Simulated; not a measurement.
# CoPd3: one candidate structure, part 3 of 3

Aim: relax CoPd3 from this start, structure listed in a database for this formula (P6_3/mmc, No. 194), and see where it ends.

DFT PBE, scalar-relativistic, plane waves, PAW.

### 4 Changed: xc_grid 4

input.yaml reads:

```yaml
crystal:
  lattice:
    - [5.4784633767, 0.0, 0.0]
    - [-2.7392316884, 4.7444884579, 0.0]
    - [0.0, 0.0, 4.4567860967]
  atoms:
    - { symbol: Co, position: [0.6666666667, 0.3333333333, 0.25], spin: 2.37 }
    - { symbol: Co, position: [0.3333333333, 0.6666666667, 0.75], spin: 2.37 }
    - { symbol: Pd, position: [0.3397171447, 0.1698585723, 0.75], spin: 0.35 }
    - { symbol: Pd, position: [0.8301414277, 0.1698585723, 0.75], spin: 0.35 }
    - { symbol: Pd, position: [0.8301414277, 0.6602828553, 0.75], spin: 0.35 }
    - { symbol: Pd, position: [0.6602828553, 0.8301414277, 0.25], spin: 0.35 }
    - { symbol: Pd, position: [0.1698585723, 0.8301414277, 0.25], spin: 0.35 }
    - { symbol: Pd, position: [0.1698585723, 0.3397171447, 0.25], spin: 0.35 }
basis:
  ecutwfc: 420
  xc_grid: 4
kpoints:
  mp_grid: { grid: [12, 12, 8] }
hamiltonian:
  xc: pbe
scf:
  occupations: { method: gaussian, width: 0.1 }
output:
  forces: true
  eigenvalues: true
  stress: true
magnetization:
  spin_polarized: true
```

On the command line:

```
dft run input.yaml --threads 1 --pin off --max-ram 2560MiB --backend cpu --events-out ev --progress --plain --runs-dir out
```

The log of the run:

```text
Warning: RAYON_NUM_THREADS=1 ignored (pool sized by the plan → 1); use --threads N
Engine: dft, x86_64-unknown-linux-gnu
Pseudopotentials: kind: paw
Pseudopotential: Co, paw, valence charge 17, recommended cutoff 420 eV (normal), Co.paw
Pseudopotential: Pd, paw, valence charge 18, recommended cutoff 420 eV (normal), Pd.paw
Functional definition: PBE
  parameter kappa = 0.804
  parameter beta = 0.06672455060314922
  exchange = pbe_x(kappa = kappa, mu = beta*pi^2/3)
  correlation = pbe_c(beta = beta)
Crystal: 8 atoms, lattice volume = 115.843 Å³
Basis set: ecut = 420 eV, 2289 PW (Γ), exchange–correlation on 160×160×120 points (64 copies of the dense FFT grid, shifted against one another)
Bands: 90, of which v1, the nominal top of the filled ones, is band 71 counted from 1 (70 counted from 0)
Symmetry: 24 space group operations
Space group: P63/mmc (ITA 194), of the structure as read, at distance tolerance 4.9e-5 Å
Magnetic group: BNS 194.263 (UNI 1493), of the structure as read, at distance tolerance 4.9e-5 Å
k-points: 95 of 1152
Non-local potential: Co, projectors of the file, l = 0: 3, l = 1: 2, l = 2: 3, l = 3: 1
Non-local potential: Pd, projectors of the file, l = 0: 2, l = 1: 2, l = 2: 2, l = 3: 1
PAW form: soft (Blöchl's): semilocal exchange-correlation on the pseudo side does not see the compensation charge
PAW one-centre angular grid: Co, 590 points (default); XC on 64 Gauss nodes
PAW one-centre angular grid: Pd, 590 points (default); XC on 64 Gauss nodes
Initial density: superposition of atomic densities (chi_scale 0.1, normalization cell)
Starting moments: Σ|m| = 6.84 μB on 8 of 8 sites
Initial wavefunctions: pseudopotential atomic-orbital guess
Functional: x = pbe(κ = 0.804, μ = 0.2195149727645171), c = pbe(β = 0.06672455060314922)
SCF iter   1: F=—  HF=-52095.021721 eV  |F-HF|=—  |Δ(HF+E_count)|=         —  Δρ=1.44e-1 (↑9.55e-2 ↓1.44e-1)  dr2=7.79e1  dr2_m=2.60e0  M=4.850 μB ∫|m|=4.986 μB  β_m=0.30  ethr=3.10e-3  ⟨swp⟩=5.5  Hψ=62235  notcnv=0  defer=233
Mixer restart at iter 1: flushing history
preconditioner: auto → Kerker (q_TF=auto, 2.822 Å⁻¹)  [metal: Δε(μ)=0.001 eV  Ē_g=8.419 eV  σ=0.100 eV  W_gap=0.01  n_scr=46 (ndim 8)  ℏωp=30.5 eV  f_vac=0.000  D(μ)=15.72/eV (n_scr^D=240)]
spin=Collinear: Kerker preconditioning applied to the charge; magnetization (m = ρ↑ − ρ↓) channel mixes plain (no charge-response kernel on spin).
SCF iter   2: F=—  HF=-52091.391854 eV  |F-HF|=—  |Δ(HF+E_count)|=    3.63e0  Δρ=5.31e-2 (↑4.13e-2 ↓5.31e-2)  dr2=1.48e1  dr2_m=1.18e-1  M=5.938 μB ∫|m|=6.178 μB  β_m=0.38  ethr=3.10e-3  ⟨swp⟩=3.0  Hψ=35063  notcnv=0  defer=1833
SCF iter   3: F=—  HF=-52089.210700 eV  |F-HF|=—  |Δ(HF+E_count)|=    2.18e0  Δρ=2.01e-2 (↑1.77e-2 ↓2.01e-2)  dr2=2.22e0  dr2_m=3.50e-2  M=6.118 μB ∫|m|=6.479 μB  β_m=0.43  ethr=3.10e-3  ⟨swp⟩=2.0  Hψ=27616  notcnv=0  defer=1864
SCF iter   4: F=—  HF=-52088.994835 eV  |F-HF|=—  |Δ(HF+E_count)|=   2.16e-1  Δρ=2.01e-2 (↑1.03e-2 ↓2.01e-2)  dr2=3.35e-1  dr2_m=1.18e-1  M=6.148 μB ∫|m|=6.611 μB  β_m=0.69  ethr=1.57e-3  ⟨swp⟩=2.0  Hψ=19129  notcnv=0  defer=1871
SCF iter   5: F=—  HF=-52089.011026 eV  |F-HF|=—  |Δ(HF+E_count)|=   1.62e-2  Δρ=2.01e-2 (↑2.27e-3 ↓2.01e-2)  dr2=4.32e-1  dr2_m=1.02e-1  M=6.186 μB ∫|m|=6.736 μB  β_m=0.84  ethr=2.36e-4  ⟨swp⟩=2.0  Hψ=34442  notcnv=0  defer=1872
SCF iter   6: F=—  HF=-52089.034656 eV  |F-HF|=—  |Δ(HF+E_count)|=   2.36e-2  Δρ=1.56e-3 (↑1.56e-3 ↓1.38e-3)  dr2=8.44e-3  dr2_m=9.88e-4  M=6.202 μB ∫|m|=6.744 μB  β_m=0.85  ethr=2.36e-4  ⟨swp⟩=2.0  Hψ=29861  notcnv=0  defer=1872
SCF iter   7: F=—  HF=-52089.043585 eV  |F-HF|=—  |Δ(HF+E_count)|=         —  Δρ=2.69e-3 (↑8.27e-4 ↓2.69e-3)  dr2=7.60e-3  dr2_m=1.50e-3  M=6.179 μB ∫|m|=6.721 μB  β_m=0.85  ethr=5.94e-6  ⟨swp⟩=2.0  Hψ=31500  notcnv=0  defer=1872
Mixer restart at iter 7: flushing history
SCF iter   8: F=—  HF=-52089.045407 eV  |F-HF|=—  |Δ(HF+E_count)|=   1.82e-3  Δρ=1.18e-3 (↑1.18e-3 ↓1.17e-3)  dr2=2.54e-3  dr2_m=3.31e-5  M=6.183 μB ∫|m|=6.728 μB  β_m=0.73  ethr=5.35e-6  ⟨swp⟩=2.0  Hψ=31389  notcnv=0  defer=1872
SCF iter   9: F=—  HF=-52089.044604 eV  |F-HF|=—  |Δ(HF+E_count)|=   8.04e-4  Δρ=1.20e-3 (↑4.67e-4 ↓1.20e-3)  dr2=2.40e-3  dr2_m=1.71e-4  M=6.176 μB ∫|m|=6.721 μB  β_m=0.68  ethr=1.79e-6  ⟨swp⟩=2.0  Hψ=31207  notcnv=0  defer=1872
SCF iter  10: F=—  HF=-52089.044424 eV  |F-HF|=—  |Δ(HF+E_count)|=   1.80e-4  Δρ=1.60e-4 (↑1.60e-4 ↓1.57e-4)  dr2=4.78e-5  dr2_m=9.83e-6  M=6.179 μB ∫|m|=6.725 μB  β_m=0.76  ethr=1.69e-6  ⟨swp⟩=2.0  Hψ=19227  notcnv=0  defer=1872
SCF iter  11: F=—  HF=-52089.044425 eV  |F-HF|=—  |Δ(HF+E_count)|=   6.17e-7  Δρ=1.81e-4 (↑4.28e-5 ↓1.81e-4)  dr2=2.09e-5  dr2_m=1.08e-5  M=6.180 μB ∫|m|=6.726 μB  β_m=0.88  ethr=3.37e-8  ⟨swp⟩=2.0  Hψ=29866  notcnv=0  defer=1872
SCF iter  12: F=—  HF=-52089.044439 eV  |F-HF|=—  |Δ(HF+E_count)|=   1.43e-5  Δρ=7.33e-5 (↑4.12e-5 ↓7.33e-5)  dr2=7.95e-6  dr2_m=8.36e-7  M=6.180 μB ∫|m|=6.726 μB  β_m=0.75  ethr=1.47e-8  ⟨swp⟩=2.0  Hψ=26565  notcnv=0  defer=1872
SCF iter  13: F=—  HF=-52089.044438 eV  |F-HF|=—  |Δ(HF+E_count)|=   5.52e-7  Δρ=3.78e-5 (↑1.38e-5 ↓3.78e-5)  dr2=1.23e-6  dr2_m=2.95e-7  M=6.180 μB ∫|m|=6.726 μB  β_m=0.87  ethr=5.60e-9  ⟨swp⟩=2.7  Hψ=29067  notcnv=0  defer=1872
SCF iter  14: F=—  HF=-52089.044439 eV  |F-HF|=—  |Δ(HF+E_count)|=   4.60e-7  Δρ=9.04e-6 (↑4.60e-6 ↓9.04e-6)  dr2=1.03e-7  dr2_m=1.15e-8  M=6.180 μB ∫|m|=6.726 μB  β_m=0.94  ethr=8.64e-10  ⟨swp⟩=2.0  Hψ=30373  notcnv=0  defer=1872
SCF iter  15: F=—  HF=-52089.044439 eV  |F-HF|=—  |Δ(HF+E_count)|=   5.86e-9  Δρ=1.51e-6 (↑6.04e-7 ↓1.51e-6)  dr2=2.50e-9  dr2_m=6.23e-10  M=6.180 μB ∫|m|=6.726 μB  β_m=0.97  ethr=7.26e-11  ⟨swp⟩=2.0  Hψ=30445  notcnv=0  defer=1872
SCF iter  16: F=-52089.044439 eV  HF=-52089.044439 eV  |F-HF|=8.73e-11  |Δ(HF+E_count)|=  4.37e-11  Δρ=3.35e-7 (↑1.21e-7 ↓3.35e-7)  dr2=1.29e-10  dr2_m=3.33e-11  M=6.180 μB ∫|m|=6.726 μB  ethr=1.76e-12  ⟨swp⟩=8.0  Hψ=73830  notcnv=0
SCF 1 converged in 16 iterations: F = -52089.044439 eV  dr2 = 1.29e-10
SCF converged after 16 iterations
Magnetization: 6.1795 μB (74.0898 up, 67.9102 down)
Absolute magnetization: 6.7261 μB (∫|ρ↑−ρ↓|, with the PAW one-centre terms)
Spin contamination: 0.1742 ħ² per cell (⟨S²⟩ above its minimum at these occupations)
Per-site moments (μB) at R_I (Å): [(2.169234929604709, 1.1199950480794538), (2.169234929604708, 1.1199950480794538), (0.34671645294866255, 1.1082932327992852), (0.34671645294866266, 1.1082932327992852), (0.34671645294866393, 1.1082932327992852), (0.34671645294866216, 1.1082932327992852), (0.34671645294866227, 1.1082932327992852), (0.3467164529486625, 1.1082932327992854)]
Free energy (F): -52089.044439 eV
Harris-Foulkes:  -52089.044439 eV  (|F-HF|=8.73e-11)
Internal energy: -52088.989102 eV  (E = F + TS)
E sigma→0 (E₀):  -52089.016770 eV
Entropy (-TS):   -0.055337 eV (-6.917 meV/atom)
Fermi energy:    18.691450 eV
--- Per-component energies (eV) ---
  E_band       = -1452.430039
  E_kinetic    = 3977.635687
  E_local      = -16823.680184  (includes V_loc(G=0)·N_el)
  E_nonlocal   = 2217.815201
  E_hartree    = 6903.639254
  E_xc         = -1326.465274
  E_vxc        = -1675.234509  (∫ρ·V_xc dr)
  E_paw        = -25533.803506  (= ΣΔE_a)
  E_vpaw       = -2956.245649  (= ΣTr[D̂ρ^β])
  E_aug_tail   = 0.001546  (compensation charges beyond the density's cutoff)
  E_ewald      = -21504.131826
  E_smearing   = -0.055337  (= −TS)
  E_closure    = -0.000000  (closes the sum)
  Σ components = -52089.044439   (vs F -52089.044439, Δ=0.00e0)
--- Forces (eV/Å), atoms counted from 1 ---
  atom   1  Co    -0.00000000    -0.00000000     0.00000000
  atom   2  Co     0.00000000     0.00000000     0.00000000
  atom   3  Pd     0.00057255     0.00033056     0.00000000
  atom   4  Pd    -0.00057255     0.00033056     0.00000000
  atom   5  Pd     0.00000000    -0.00066112     0.00000000
  atom   6  Pd    -0.00057255    -0.00033056     0.00000000
  atom   7  Pd     0.00057255    -0.00033056     0.00000000
  atom   8  Pd    -0.00000000     0.00066112     0.00000000
  max |Σ_I F_I| component: 2.96e-18 eV/Å
--- Stress (GPa, compression-positive) ---
       -0.010296      -0.000000       0.000000
       -0.000000      -0.010296       0.000000
        0.000000       0.000000       0.002663
  P = ⅓ Tr σ = -0.0060 GPa (-0.060 kbar)
--- Band table (eV; the first three rows and the last of 190) ---
  k-point 0 ↑: bands = ["-77.8537", "-77.8535", "-65.7324", "-65.6957", "-65.6932", "-65.6932", "-65.6752", "-65.6752", "-41.1342", "-41.1336", "-41.0969", "-41.0969", "-41.0963", "-41.0963", "-31.6359", "-31.5810", "-31.5732", "-31.5165", "-31.5165", "-31.5008", "-31.5008", "-31.4793", "-31.4793", "-31.4077", "-31.3473", "-31.3473", "-31.3098", "-31.3094", "-31.3025", "-31.3025", "-31.2930", "-31.2930", "11.1326", "13.1769", "13.3849", "13.5581", "13.5581", "13.6224", "13.6310", "13.9562", "13.9562", "14.0062", "14.0062", "15.5142", "15.5142", "15.5575", "15.6808", "15.7253", "15.7253", "15.7350", "15.9064", "15.9064", "16.0369", "16.0369", "16.2493", "16.2493", "16.2513", "16.3667", "16.3667", "16.3722", "16.3722", "16.5085", "17.7698", "17.7698", "17.8398", "17.8398", "17.8726", "17.8726", "17.9258", "17.9258", "18.3864", "18.5051", "18.6212", "19.2006", "20.3450", "20.6350", "20.6350", "21.9986", "22.5536", "22.5536", "24.9633", "27.4087", "27.6946", "27.6947", "27.8372", "28.2551", "28.2551", "30.2212", "31.2937", "31.2937"]
  k-point 1 ↑: bands = ["-77.8537", "-77.8536", "-65.7310", "-65.6971", "-65.6925", "-65.6925", "-65.6759", "-65.6759", "-41.1342", "-41.1336", "-41.0969", "-41.0969", "-41.0963", "-41.0963", "-31.6348", "-31.5948", "-31.5516", "-31.5343", "-31.5343", "-31.5080", "-31.5080", "-31.4553", "-31.4553", "-31.4040", "-31.3463", "-31.3463", "-31.3189", "-31.3132", "-31.3026", "-31.3026", "-31.2928", "-31.2928", "11.2726", "13.0660", "13.4070", "13.4640", "13.6083", "13.6083", "13.6542", "13.6542", "14.0116", "14.3801", "14.3801", "15.2419", "15.3371", "15.3371", "15.5817", "15.5817", "15.6439", "15.6530", "15.6814", "15.6814", "15.9944", "15.9944", "16.2684", "16.2782", "16.2782", "16.4671", "16.4671", "16.9972", "16.9972", "17.0430", "17.7339", "17.7339", "17.7913", "17.7913", "17.8181", "17.8181", "17.9842", "17.9842", "18.2726", "18.4800", "18.5677", "18.6151", "20.2682", "20.4923", "20.4923", "21.9442", "22.4375", "22.4375", "25.7805", "26.8965", "27.3590", "27.3590", "27.5067", "27.6825", "27.6825", "30.9920", "31.0855", "31.0855"]
  k-point 2 ↑: bands = ["-77.8536", "-77.8535", "-65.7271", "-65.7011", "-65.6905", "-65.6905", "-65.6778", "-65.6778", "-41.1341", "-41.1336", "-41.0969", "-41.0969", "-41.0964", "-41.0964", "-31.6318", "-31.6065", "-31.5538", "-31.5538", "-31.5254", "-31.5254", "-31.5177", "-31.4185", "-31.4185", "-31.3934", "-31.3453", "-31.3453", "-31.3449", "-31.3239", "-31.3027", "-31.3027", "-31.2932", "-31.2932", "11.6748", "12.9246", "13.4328", "13.4478", "13.4772", "13.4772", "13.7347", "13.7347", "14.3945", "14.6641", "14.6641", "14.6814", "14.7273", "14.7273", "15.5581", "15.6187", "15.6187", "15.7635", "15.7635", "15.8914", "15.8914", "15.8965", "16.3978", "16.4713", "16.4713", "16.6707", "16.6707", "17.3274", "17.5159", "17.5159", "17.5936", "17.5936", "17.6867", "17.7501", "17.7501", "17.8207", "17.8207", "17.8945", "18.1879", "18.1879", "18.4859", "18.5977", "20.1323", "20.1323", "20.1397", "21.7500", "22.0680", "22.0680", "26.1485", "26.6272", "26.7170", "26.7170", "26.8351", "26.8351", "27.8267", "31.6094", "31.6094", "32.4674"]
  k-point 94 ↓: bands = ["-75.3216", "-75.3216", "-65.4060", "-65.4060", "-65.3983", "-65.3983", "-65.3870", "-65.3870", "-38.6353", "-38.6353", "-38.6322", "-38.6322", "-38.6321", "-38.6321", "-31.2399", "-31.2399", "-31.2339", "-31.2339", "-31.2061", "-31.2061", "-31.1508", "-31.1508", "-31.1254", "-31.1254", "-31.0813", "-31.0813", "-31.0558", "-31.0558", "-31.0218", "-31.0218", "-31.0113", "-31.0113", "14.0611", "14.0611", "14.0807", "14.0807", "14.4849", "14.4849", "14.9715", "14.9715", "15.0057", "15.0057", "15.0709", "15.0709", "15.2541", "15.2541", "15.5033", "15.5033", "15.7256", "15.7256", "16.1060", "16.1060", "16.2855", "16.2855", "16.3161", "16.3161", "16.8195", "16.8195", "17.2985", "17.2985", "17.5800", "17.5800", "17.7557", "17.7557", "18.3907", "18.3907", "18.7468", "18.7468", "18.8653", "18.8653", "18.8877", "18.8877", "19.2332", "19.2332", "19.4528", "19.4528", "19.5560", "19.5560", "24.9333", "24.9333", "26.7007", "26.7007", "27.4736", "27.4736", "32.3637", "32.3637", "32.5243", "32.5243", "32.7573", "32.7573"]
```

Wall time 2.2 min (1 thread of AMD EPYC 9B14 (Zen 4), shared host); peak memory 1.6 GiB.

```tsv
run	ending	energy change	pressure (GPa)	gap (eV)	abs. moment (μB)	force (eV/Å)	cycles	time
step 3	converged	0	0.0	0.00	6.73	0.00	-	6.4 min
variant	converged	0.0 meV/atom	0.0	0.00	6.73	0.00	16	2.2 min
```

Changing the numerical grids hardly moves the energy: 0.0 meV/atom.

### 5 Results

What follows sums up all 3 parts. Changes of volume or cell count from the first structure of part 1.

Formation energies count from the elements, computed with the same settings in runs not shown here.

| quantity | value |
| --- | --- |
| cell | a = 5.478 Å, b = 5.478 Å, c = 4.457 Å, α = 90.00°, β = 90.00°, γ = 120.00° |
| space group | P6_3/mmc (No. 194) |
| volume | 14.48 Å³/atom |
| gap on the mesh | none (metal) |
| formation energy from the elements | +0.049 eV/atom |
| largest moment | 2.17 μB |

What this shows: The space group stayed P6_3/mmc, and from the first guess the volume went from 14.58 to 14.48 Å³/atom. The formation energy of +0.05 eV/atom is positive, so the elements lie lower than this structure; another structure of the compound can lie lower.
